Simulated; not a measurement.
**ZrB2: response to strain**

Aim: deform ZrB2 (equal xx and yy strain of -2 %) and compute stress, forces and field gradients with LAPW, PAW and all-electron datasets made for the crystal.

Computed with an electronic-structure code (DFT LDA, scalar-relativistic, unless a step's input says otherwise).

## (1) The starting structure

It takes space group P6/mmm (No. 191, hexagonal). The conventional cell has a = 3.165 Å, b = 3.165 Å, c = 3.520 Å, α = 90.00°, β = 90.00°, γ = 120.00°. Zr (site symmetry 6/mmm) is surrounded by 12 B at 2.54 Å. B (site symmetry -6m2) has 3 B at 1.83 Å and 6 Zr at 2.54 Å in its first shell of neighbours.

Coordinates:

```xyz
3
Lattice="3.1650 0.0000 0.0000 -1.5825 2.7410 0.0000 0.0000 0.0000 3.5200" Properties=species:S:1:pos:R:3 pbc="T T T"
Zr    0.0000    0.0000    0.0000
B     0.0000    1.8273    1.7600
B     1.5825    0.9137    1.7600
```

Atoms are numbered in the order of the input: Zr1, B2, B3.

## (2) After the deformation

Space group P6/mmm before, P6/mmm after.

## (3) All-electron LAPW

Contents of input.yaml:

```yaml
crystal:
  lattice:
    - [3.101699829, 0.0, 0.0]
    - [-1.5508499145, 2.6861508469, 0.0]
    - [0.0, 0.0, 3.52]
  atoms:
    - { symbol: Zr, position: [0.0, 0.0, 0.0] }
    - { symbol: B, position: [0.3333333333, 0.6666666667, 0.5] }
    - { symbol: B, position: [0.6666666667, 0.3333333333, 0.5] }
kpoints:
  mp_grid: { grid: [13, 13, 10] }
  band_path:
    path:
      - [0.0, 0.0, 0.0]
      - [0.5, 0.0, 0.0]
      - [0.3333333333, 0.3333333333, 0.0]
      - [0.0, 0.0, 0.0]
      - [0.0, 0.0, 0.5]
      - [0.5, 0.0, 0.5]
      - [0.3333333333, 0.3333333333, 0.5]
      - [0.0, 0.0, 0.5]
      - [0.5, 0.0, 0.5]
    npoints: 5
scf:
  occupations: { method: fermi_dirac, width: 0.03 }
hamiltonian:
  xc: lda
  pseudopotentials: { kind: all_electron, lapw: { basis_error: 0.001 } }
output:
  forces: true
  stress: true
  eigenvalues: true
```

Run with:

```bash
> dft run input.yaml --threads 1 --pin off --max-ram 4096MiB --backend cpu --events-out ev --progress --plain --runs-dir out
```

The log of the run:

```text
LAPW: plane waves up to 8.829 Å⁻¹, error target 1.0e-3 eV per atom; small_component_spin mean_spin; B in spheres of 0.895 Å, 5 of its electrons in bands, Dirac shells []; Zr in spheres of 1.209 Å, 30 of its electrons in bands, Dirac shells []
Engine: dft
Pseudopotentials: kind: all_electron
Pseudopotential: Zr, LAPW, valence charge 30, Koelling and Harmon's equation, gaussian nucleus
Pseudopotential: B, LAPW, valence charge 5, Koelling and Harmon's equation, gaussian nucleus
Functional definition: SPW92
  exchange = slater_x
  correlation = pw_c
Crystal: 3 atoms, lattice volume = 29.327 Å³
Basis set: ecut = 296.99656325131946 eV, 351 PW (Γ), exchange–correlation at level 2
Bands: 24, of which v1, the nominal top of the filled ones, is band 20 counted from 1 (19 counted from 0)
Symmetry: 24 space group operations
Space group: P6/mmm (ITA 191), of the structure as read, at distance tolerance 3.1e-5 Å
k-points: 126 of 1690
Non-local potential: Zr, projectors of the file, none
Non-local potential: B, projectors of the file, none
Initial density: superposition of atomic densities (chi_scale 0.1, normalization cell, long waves kept (reshape's long-wave potential 0.00 eV rms))
Initial wavefunctions: plane waves of lowest kinetic energy (no species holds an atomic orbital)
Functional: x = slater, c = lda
iter 1 solved again at ethr=9.36e-3 eV; its pass at ethr=1.00e-1 eV (dr2=3.74e0 eV) is discarded
SCF iter   1: F=—  HF=-99165.632659 eV  |F-HF|=—  |Δ(HF+E_count)|=         —  Δρ=8.08e-2  dr2=3.75e0  ethr=9.36e-3  ⟨swp⟩=2.0  Hψ=19974  notcnv=0
preconditioner: auto → none  [insulator: Δε(μ)=0.164 eV  Ē_g=17.224 eV  σ=0.030 eV  W_gap=0.77  n_scr=8 (ndim 8)  ℏωp=27.4 eV  f_vac=0.000  D(μ)=0.38/eV (n_scr^D=0)  ε∞_Penn≈3.5]
SCF iter   2: F=—  HF=-99164.545110 eV  |F-HF|=—  |Δ(HF+E_count)|=    1.09e0  Δρ=3.08e-2  dr2=6.42e-1  ethr=9.36e-3  ⟨swp⟩=3.0  Hψ=9208  notcnv=0
iter 3 solved again at ethr=6.33e-5 eV; its pass at ethr=1.61e-3 eV (dr2=2.53e-2 eV) is discarded
SCF iter   3: F=—  HF=-99164.300539 eV  |F-HF|=—  |Δ(HF+E_count)|=   2.45e-1  Δρ=9.04e-3  dr2=2.54e-2  ethr=6.33e-5  ⟨swp⟩=2.0  Hψ=15864  notcnv=0
SCF iter   4: F=—  HF=-99164.292935 eV  |F-HF|=—  |Δ(HF+E_count)|=         —  Δρ=1.73e-3  dr2=1.08e-3  ethr=6.33e-5  ⟨swp⟩=3.0  Hψ=9132  notcnv=0
the basis was enlarged: its passes take 35.0 KiB over the memory plan, 1 of 1 planned eigensolver slots
SCF iter   5: F=—  HF=-99164.292460 eV  |F-HF|=—  |Δ(HF+E_count)|=   4.75e-4  Δρ=2.85e-4  dr2=1.14e-5  ethr=2.69e-6  ⟨swp⟩=3.0  Hψ=8940  notcnv=0
SCF iter   6: F=—  HF=-99164.292461 eV  |F-HF|=—  |Δ(HF+E_count)|=   1.30e-6  Δρ=6.16e-5  dr2=9.77e-7  ethr=2.85e-8  ⟨swp⟩=2.4  Hψ=8389  notcnv=0
SCF iter   7: F=-99164.292461 eV  HF=-99164.292461 eV  |F-HF|=1.08e-8  |Δ(HF+E_count)|=   2.43e-8  Δρ=4.91e-6  dr2=4.08e-9  ethr=2.44e-9  ⟨swp⟩=2.9  Hψ=8495  notcnv=0
SCF 1 converged in 7 iterations: F = -99164.292461 eV  dr2 = 4.08e-9
NSCF: frozen V_eff on 41 k-points
SCF converged after 7 iterations
Free energy (F): -99164.292461 eV
Harris-Foulkes:  -99164.292461 eV  (|F-HF|=1.08e-8)
Internal energy: -99164.291436 eV  (E = F + TS)
E sigma→0 (E₀):  -99164.291949 eV
Entropy (-TS):   -0.001025 eV (-0.342 meV/atom)
Fermi energy:    17.932643 eV
--- Per-component energies (eV) ---
  E_band       = -4615.767384
  E_kinetic    = 102343.793542
  E_xc         = -3216.230734
  E_electrostatic = -198291.854244  (all electrons and nuclei)
  E_smearing   = -0.001025  (= −TS)
  E_closure    = 0.000000  (closes the sum)
  E_atoms      = -99138.012757  (free atoms, spherical and without spin; not in F)
  Σ components = -99164.292461   (vs F -99164.292461, Δ=0.00e0)
  Basis errors (estimates in eV, not in F): energy 4.8e-4 per atom: plane waves 4.7e-4 (2.6e-4 summed), levels above the bands 1.5e-79, relativity 7.3e-9, radial functions 1.2e-5, core shells 8.3e-12; eigenvalues (radial functions only) 5.6e-6; not estimated: angular momenta, meshes, grids; target (lapw.basis_error) 1.0e-3; muffin-tin radii B 0.895 Å, Zr 1.209 Å
--- Forces (eV/Å), atoms counted from 1 ---
  atom   1  Zr     0.00000000     0.00000000     0.00000000
  atom   2  B     -0.00000000    -0.00000000     0.00000000
  atom   3  B      0.00000000     0.00000000     0.00000000
  max |Σ_I F_I| component: 1.85e-17 eV/Å
--- Stress (GPa, compression-positive) ---
        5.432125       0.000000       0.000000
        0.000000       5.432125       0.000000
        0.000000       0.000000      -1.238516
  P = ⅓ Tr σ = 3.2086 GPa (32.086 kbar)
--- Band table (eV; the first three rows and the last of 126) ---
  k-point 0: bands = ["-378.9894", "-292.5959", "-292.5773", "-292.5773", "-152.9692", "-152.9557", "-150.4051", "-150.4017", "-150.4017", "-150.3870", "-150.3870", "-30.4994", "-8.7854", "-8.1014", "-8.1014", "5.0572", "15.1180", "15.2801", "15.2801", "15.4559", "21.4771", "21.4771", "22.1019", "22.1019"]
  k-point 1: bands = ["-378.9894", "-292.5959", "-292.5773", "-292.5773", "-152.9692", "-152.9557", "-150.4051", "-150.4017", "-150.4017", "-150.3870", "-150.3870", "-30.4973", "-8.8259", "-8.0988", "-8.0988", "5.2156", "14.2274", "15.3750", "15.3750", "16.3003", "20.7685", "20.7685", "21.7967", "21.7967"]
  k-point 2: bands = ["-378.9894", "-292.5959", "-292.5773", "-292.5773", "-152.9692", "-152.9556", "-150.4051", "-150.4017", "-150.4017", "-150.3870", "-150.3870", "-30.4920", "-8.9297", "-8.0919", "-8.0919", "5.6591", "13.1459", "15.6550", "15.6550", "17.2829", "19.7856", "19.7856", "21.0244", "21.0244"]
  k-point 125: bands = ["-378.9894", "-292.5959", "-292.5773", "-292.5773", "-152.9631", "-152.9618", "-150.4051", "-150.4017", "-150.4017", "-150.3870", "-150.3870", "-30.3087", "-8.9272", "-8.8513", "-8.7604", "8.7245", "9.4688", "12.8803", "15.1680", "15.2952", "21.9826", "24.0874", "24.3648", "24.3672"]
```

It took 22 s on 1 thread of Arm Neoverse V2, shared host; peak memory 0.43 GiB.

In short: pressure 3.21 GPa; no gap.

## (4) Frozen-core PAW

Contents of input.yaml:

```yaml
crystal:
  lattice:
    - [3.101699829, 0.0, 0.0]
    - [-1.5508499145, 2.6861508469, 0.0]
    - [0.0, 0.0, 3.52]
  atoms:
    - { symbol: Zr, position: [0.0, 0.0, 0.0] }
    - { symbol: B, position: [0.3333333333, 0.6666666667, 0.5] }
    - { symbol: B, position: [0.6666666667, 0.3333333333, 0.5] }
kpoints:
  mp_grid: { grid: [13, 13, 10] }
scf:
  occupations: { method: fermi_dirac, width: 0.03 }
hamiltonian:
  xc: lda
  pseudopotentials: { kind: paw }
output:
  forces: true
  stress: true
  eigenvalues: true
  efg: { contact_densities: true }
```

Run with:

```bash
> dft run input.yaml --threads 1 --pin off --max-ram 4096MiB --backend cpu --events-out ev --progress --plain --runs-dir out
```

The log of the run:

```text
Zr: output.efg is read without spin–orbit coupling, which moves field gradients at and beside such atoms by some per cent and up to a factor of two; PAW files take it under magnetization.noncollinear and magnetization.spin_orbit
[... 1 set-up line as earlier in the session ...]
Pseudopotentials: kind: paw
Pseudopotential: Zr, paw, valence charge 12, recommended cutoff 420 eV (normal)
Pseudopotential: B, paw, valence charge 3, recommended cutoff 420 eV (normal)
[... 3 set-up lines as earlier in the session ...]
Crystal: 3 atoms, lattice volume = 29.327 Å³
Basis set: ecut = 420 eV, 563 PW (Γ)
Bands: 13, of which v1, the nominal top of the filled ones, is band 9 counted from 1 (8 counted from 0)
[... 2 set-up lines as earlier in the session ...]
k-points: 126 of 1690
Non-local potential: Zr, projectors of the file, l = 0: 3, l = 1: 2, l = 2: 2, l = 3: 2
Non-local potential: B, projectors of the file, l = 0: 2, l = 1: 2, l = 2: 1
PAW form: soft (Blöchl's): semilocal exchange-correlation on the pseudo side does not see the compensation charge
PAW frozen core: Zr, regenerated for the run's functional, and the local potential with it (the file was generated under x = pbe(κ = 0.804, μ = 0.2195149727645171), c = pbe(β = 0.06672455060314922))
PAW frozen core: B, regenerated for the run's functional, and the local potential with it (the file was generated under x = pbe(κ = 0.804, μ = 0.2195149727645171), c = pbe(β = 0.06672455060314922))
PAW one-centre angular grid: Zr, 590 points (default); XC on 64 Gauss nodes
PAW one-centre angular grid: B, 110 points (default); XC on 64 Gauss nodes
Initial density: superposition of atomic densities (neutral atoms: chi_scale 0, normalization atom), corrected by the library's trained network
Initial wavefunctions: pseudopotential atomic-orbital guess
[... 1 set-up line as earlier in the session ...]
SCF iter   1: F=—  HF=-4380.265173 eV  |F-HF|=—  |Δ(HF+E_count)|=         —  Δρ=4.99e-3  dr2=4.11e-3  ethr=1.77e-3  ⟨swp⟩=5.7  Hψ=8329  notcnv=0
preconditioner: auto → none  [metal: Δε(μ)=0.043 eV  Ē_g=17.059 eV  σ=0.030 eV  W_gap=0.33  n_scr=8 (ndim 8)  ℏωp=27.4 eV  f_vac=0.000  D(μ)=0.39/eV (n_scr^D=0)  sad-step TF]
SCF iter   2: F=—  HF=-4380.264730 eV  |F-HF|=—  |Δ(HF+E_count)|=   4.43e-4  Δρ=3.05e-3  dr2=2.20e-3  ethr=2.28e-5  ⟨swp⟩=1.4  Hψ=2829  notcnv=0
SCF iter   3: F=—  HF=-4380.264255 eV  |F-HF|=—  |Δ(HF+E_count)|=   4.76e-4  Δρ=6.80e-4  dr2=8.35e-5  ethr=1.22e-5  ⟨swp⟩=2.8  Hψ=3204  notcnv=0
SCF iter   4: F=—  HF=-4380.264227 eV  |F-HF|=—  |Δ(HF+E_count)|=   2.77e-5  Δρ=1.05e-4  dr2=1.28e-6  ethr=4.64e-7  ⟨swp⟩=2.1  Hψ=2743  notcnv=0
iter 5 did not close the SCF: its close was put off for the readings that it lacked (scf_convergence_deferred on its scf_iter line)
SCF iter   5: F=-4380.264227 eV  HF=-4380.264227 eV  |F-HF|=1.09e-8  |Δ(HF+E_count)|=   1.72e-7  Δρ=1.07e-5  dr2=2.28e-8  ethr=7.12e-9  ⟨swp⟩=1.1  Hψ=1708  notcnv=0
SCF iter   6: F=-4380.264227 eV  HF=-4380.264227 eV  |F-HF|=4.84e-10  |Δ(HF+E_count)|=   1.68e-9  Δρ=1.95e-6  dr2=6.79e-10  ethr=1.27e-10  ⟨swp⟩=2.0  Hψ=5621  notcnv=0
SCF 1 converged in 6 iterations: F = -4380.264227 eV  dr2 = 6.79e-10
SCF converged after 6 iterations
Free energy (F): -4380.264227 eV
Harris-Foulkes:  -4380.264227 eV  (|F-HF|=4.84e-10)
Internal energy: -4380.263202 eV  (E = F + TS)
E sigma→0 (E₀):  -4380.263714 eV
Entropy (-TS):   -0.001025 eV (-0.342 meV/atom)
Fermi energy:    16.373346 eV
--- Per-component energies (eV) ---
  E_band       = -14.582512
  E_kinetic    = 440.479832
  E_local      = -539.694536  (includes V_loc(G=0)·N_el)
  E_nonlocal   = 106.293382
  E_hartree    = 170.422923
  E_xc         = -229.043281
  E_vxc        = -272.749847  (∫ρ·V_xc dr)
  E_paw        = -2994.349003  (= ΣΔE_a)
  E_vpaw       = -89.756740  (= ΣTr[D̂ρ^β])
  E_aug_tail   = 0.000016  (compensation charges beyond the density's cutoff)
  E_ewald      = -1334.834604
  E_core_change = 0.462069  (= ΣΔE_core)
  E_smearing   = -0.001025  (= −TS)
  E_closure    = 0.000000  (closes the sum)
  Σ components = -4380.264227   (vs F -4380.264227, Δ=0.00e0)
--- Forces (eV/Å), atoms counted from 1 ---
  atom   1  Zr     0.00000000    -0.00000000     0.00000000
  atom   2  B      0.00000000    -0.00000000     0.00000000
  atom   3  B      0.00000000     0.00000000     0.00000000
  max |Σ_I F_I| component: 3.70e-17 eV/Å
--- Stress (GPa, compression-positive) ---
        5.455486       0.000000       0.000000
        0.000000       5.455486       0.000000
        0.000000       0.000000      -1.284901
  P = ⅓ Tr σ = 3.2087 GPa (32.087 kbar)
--- PAW observables at the nuclei: V_zz in 10²¹ V/m², potentials from the cell's mean, atoms counted from 1 ---
  atom   1  Zr V_zz =    +4.951781   η = 0.0000   by run symmetry: allowed
            electrostatic potential = -5931.594137 V   contact ρ = 488370.854036 e/Å³
  atom   2  B  V_zz =    +0.147266   η = 0.0000   by run symmetry: allowed
            electrostatic potential = -333.996411 V   contact ρ = 475.469920 e/Å³
  atom   3  B  V_zz =    +0.147266   η = 0.0000   by run symmetry: allowed
            electrostatic potential = -333.996411 V   contact ρ = 475.469920 e/Å³
--- Band table (eV; the first three rows and the last of 126) ---
  k-point 0: bands = ["-32.0657", "-10.3508", "-9.6657", "-9.6657", "3.4967", "13.5581", "13.7224", "13.7224", "13.8972", "19.9149", "19.9149", "20.5424", "20.5424"]
  k-point 1: bands = ["-32.0637", "-10.3912", "-9.6631", "-9.6631", "3.6551", "12.6683", "13.8174", "13.8174", "14.7408", "19.2079", "19.2079", "20.2374", "20.2374"]
  k-point 2: bands = ["-32.0583", "-10.4951", "-9.6563", "-9.6563", "4.0986", "11.5869", "14.0975", "14.0975", "15.7230", "18.2260", "18.2260", "19.4655", "19.4655"]
  k-point 125: bands = ["-31.8751", "-10.4909", "-10.4166", "-10.3242", "7.1647", "7.9093", "11.3216", "13.6086", "13.7359", "20.4206", "22.5244", "22.8042", "22.8043"]
```

Run time: 3.6 s. Hardware: 1 thread of Arm Neoverse V2, shared host; peak memory 0.36 GiB.

Read from it: pressure 3.21 GPa; no gap; Vzz Zr1 4.95 (η = 0.00), B2 0.15 (η = 0.00) (10²¹ V/m²).

[end of part 1 of 2]
